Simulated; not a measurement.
# GeBr4: a trial structure relaxed

Where does GeBr4 go from the start given, structure listed in a database for this formula (Pa-3, No. 205)?

Method: DFT PBE, scalar-relativistic, plane waves, PAW.

### Step 1. Starting point

Symmetry: Pa-3, No. 205, cubic system. Conventional cell: a = 11.317 Å, b = 11.317 Å, c = 11.317 Å, α = 90.00°, β = 90.00°, γ = 90.00°. Ge (site symmetry 3) has 4 Br at 2.28 to 2.29 Å as nearest neighbours. Br (site symmetry 1) has 1 Ge at 2.29 Å as nearest neighbours. Br (site symmetry 3) is surrounded by 1 Ge at 2.28 Å.

Coordinates:

```cif
data_structure
_symmetry_space_group_name_H-M 'P 1'
_symmetry_Int_Tables_number 1
_cell_length_a 11.3167
_cell_length_b 11.3167
_cell_length_c 11.3167
_cell_angle_alpha 90.000
_cell_angle_beta 90.000
_cell_angle_gamma 90.000
_cell_volume 1449.32
loop_
_atom_site_label
_atom_site_type_symbol
_atom_site_fract_x
_atom_site_fract_y
_atom_site_fract_z
_atom_site_occupancy
Ge1 Ge 0.86890 0.63110 0.36890 1
Ge2 Ge 0.13110 0.36890 0.63110 1
Ge3 Ge 0.36890 0.86890 0.63110 1
Ge4 Ge 0.63110 0.36890 0.86890 1
Ge5 Ge 0.63110 0.13110 0.36890 1
Ge6 Ge 0.36890 0.63110 0.13110 1
Ge7 Ge 0.13110 0.13110 0.13110 1
Ge8 Ge 0.86890 0.86890 0.86890 1
Br1 Br 0.49343 0.75190 0.52340 1
Br2 Br 0.24810 0.02340 0.00657 1
Br3 Br 0.75190 0.52340 0.49343 1
Br4 Br 0.24810 0.47660 0.50657 1
Br5 Br 0.47660 0.99343 0.74810 1
Br6 Br 0.00657 0.24810 0.02340 1
Br7 Br 0.50657 0.24810 0.47660 1
Br8 Br 0.74810 0.47660 0.99343 1
Br9 Br 0.25256 0.75256 0.74744 1
Br10 Br 0.02340 0.49343 0.74810 1
Br11 Br 0.52340 0.49343 0.75190 1
Br12 Br 0.97660 0.99343 0.75190 1
Br13 Br 0.75256 0.75256 0.75256 1
Br14 Br 0.97660 0.50657 0.25190 1
Br15 Br 0.24744 0.24744 0.24744 1
Br16 Br 0.52340 0.00657 0.25190 1
Br17 Br 0.99343 0.74810 0.47660 1
Br18 Br 0.02340 0.00657 0.24810 1
Br19 Br 0.74744 0.25256 0.75256 1
Br20 Br 0.50657 0.25190 0.97660 1
Br21 Br 0.75256 0.74744 0.25256 1
Br22 Br 0.25190 0.97660 0.50657 1
Br23 Br 0.74810 0.02340 0.49343 1
Br24 Br 0.74744 0.24744 0.25256 1
Br25 Br 0.99343 0.75190 0.97660 1
Br26 Br 0.25190 0.52340 0.00657 1
Br27 Br 0.75190 0.97660 0.99343 1
Br28 Br 0.47660 0.50657 0.24810 1
Br29 Br 0.24744 0.25256 0.74744 1
Br30 Br 0.25256 0.74744 0.24744 1
Br31 Br 0.49343 0.74810 0.02340 1
Br32 Br 0.00657 0.25190 0.52340 1
```

### Step 2. A first look at the start

The input, input.yaml:

```yaml
crystal:
  lattice:
    - [11.31673563, 0.0, 0.0]
    - [0.0, 11.31673563, 0.0]
    - [0.0, 0.0, 11.31673563]
  atoms:
    - { symbol: Ge, position: [0.86890426, 0.63109574, 0.36890426] }
    - { symbol: Ge, position: [0.13109574, 0.36890426, 0.63109574] }
    - { symbol: Ge, position: [0.36890426, 0.86890426, 0.63109574] }
    - { symbol: Ge, position: [0.63109574, 0.36890426, 0.86890426] }
    - { symbol: Ge, position: [0.63109574, 0.13109574, 0.36890426] }
    - { symbol: Ge, position: [0.36890426, 0.63109574, 0.13109574] }
    - { symbol: Ge, position: [0.13109574, 0.13109574, 0.13109574] }
    - { symbol: Ge, position: [0.86890426, 0.86890426, 0.86890426] }
    - { symbol: Br, position: [0.49343014, 0.75189985, 0.52339665] }
    - { symbol: Br, position: [0.24810015, 0.02339665, 0.00656986] }
    - { symbol: Br, position: [0.75189985, 0.52339665, 0.49343014] }
    - { symbol: Br, position: [0.24810015, 0.47660335, 0.50656986] }
    - { symbol: Br, position: [0.47660335, 0.99343014, 0.74810015] }
    - { symbol: Br, position: [0.00656986, 0.24810015, 0.02339665] }
    - { symbol: Br, position: [0.50656986, 0.24810015, 0.47660335] }
    - { symbol: Br, position: [0.74810015, 0.47660335, 0.99343014] }
    - { symbol: Br, position: [0.25255636, 0.75255636, 0.74744364] }
    - { symbol: Br, position: [0.02339665, 0.49343014, 0.74810015] }
    - { symbol: Br, position: [0.52339665, 0.49343014, 0.75189985] }
    - { symbol: Br, position: [0.97660335, 0.99343014, 0.75189985] }
    - { symbol: Br, position: [0.75255636, 0.75255636, 0.75255636] }
    - { symbol: Br, position: [0.97660335, 0.50656986, 0.25189985] }
    - { symbol: Br, position: [0.24744364, 0.24744364, 0.24744364] }
    - { symbol: Br, position: [0.52339665, 0.00656986, 0.25189985] }
    - { symbol: Br, position: [0.99343014, 0.74810015, 0.47660335] }
    - { symbol: Br, position: [0.02339665, 0.00656986, 0.24810015] }
    - { symbol: Br, position: [0.74744364, 0.25255636, 0.75255636] }
    - { symbol: Br, position: [0.50656986, 0.25189985, 0.97660335] }
    - { symbol: Br, position: [0.75255636, 0.74744364, 0.25255636] }
    - { symbol: Br, position: [0.25189985, 0.97660335, 0.50656986] }
    - { symbol: Br, position: [0.74810015, 0.02339665, 0.49343014] }
    - { symbol: Br, position: [0.74744364, 0.24744364, 0.25255636] }
    - { symbol: Br, position: [0.99343014, 0.75189985, 0.97660335] }
    - { symbol: Br, position: [0.25189985, 0.52339665, 0.00656986] }
    - { symbol: Br, position: [0.75189985, 0.97660335, 0.99343014] }
    - { symbol: Br, position: [0.47660335, 0.50656986, 0.24810015] }
    - { symbol: Br, position: [0.24744364, 0.25255636, 0.74744364] }
    - { symbol: Br, position: [0.25255636, 0.74744364, 0.24744364] }
    - { symbol: Br, position: [0.49343014, 0.74810015, 0.02339665] }
    - { symbol: Br, position: [0.00656986, 0.25189985, 0.52339665] }
basis:
  ecutwfc: 420
kpoints:
  mp_grid: { grid: [2, 2, 2] }
hamiltonian:
  xc: pbe
scf:
  occupations: { method: gaussian, width: 0.1 }
  lower_state_search: "off"
output:
  forces: true
  stress: true
  eigenvalues: true
```

On the command line:

```bash
$ dft run input.yaml --threads 4 --pin off --max-ram 10240MiB --backend cpu --events-out ev --progress --plain --runs-dir out
```

What it wrote (excerpt; [...] marks lines left out):

```text
[...]
SCF converged after 8 iterations
Free energy (F): -123446.240426 eV
[...]
E sigma→0 (E₀):  -123446.240426 eV
Fermi energy:    2.014227 eV
[...]
--- Forces (eV/Å), atoms counted from 1 ---
  atom   1  Ge    -0.01144272     0.01144272    -0.01144272
  atom   2  Ge     0.01144272    -0.01144272     0.01144272
  atom   3  Ge    -0.01144272    -0.01144272     0.01144272
  atom   4  Ge     0.01144272    -0.01144272    -0.01144272
  atom   5  Ge     0.01144272     0.01144272    -0.01144272
  atom   6  Ge    -0.01144272     0.01144272     0.01144272
  atom   7  Ge     0.01144272     0.01144272     0.01144272
  atom   8  Ge    -0.01144272    -0.01144272    -0.01144272
[...]
--- Stress (GPa, compression-positive) ---
        1.529867       0.000000       0.000000
        0.000000       1.529867       0.000000
        0.000000       0.000000       1.529867
  P = ⅓ Tr σ = 1.5299 GPa (15.299 kbar)
--- Band table (eV) ---
[...]
```

Wall time 25 s (4 threads of Arm Neoverse V2, shared host); peak memory 5.2 GiB.

From the probe: pressure 1.5 GPa, largest force 0.29 eV/Å, gap on this mesh 3.05 eV.

(Continued in part 2 of 4.)
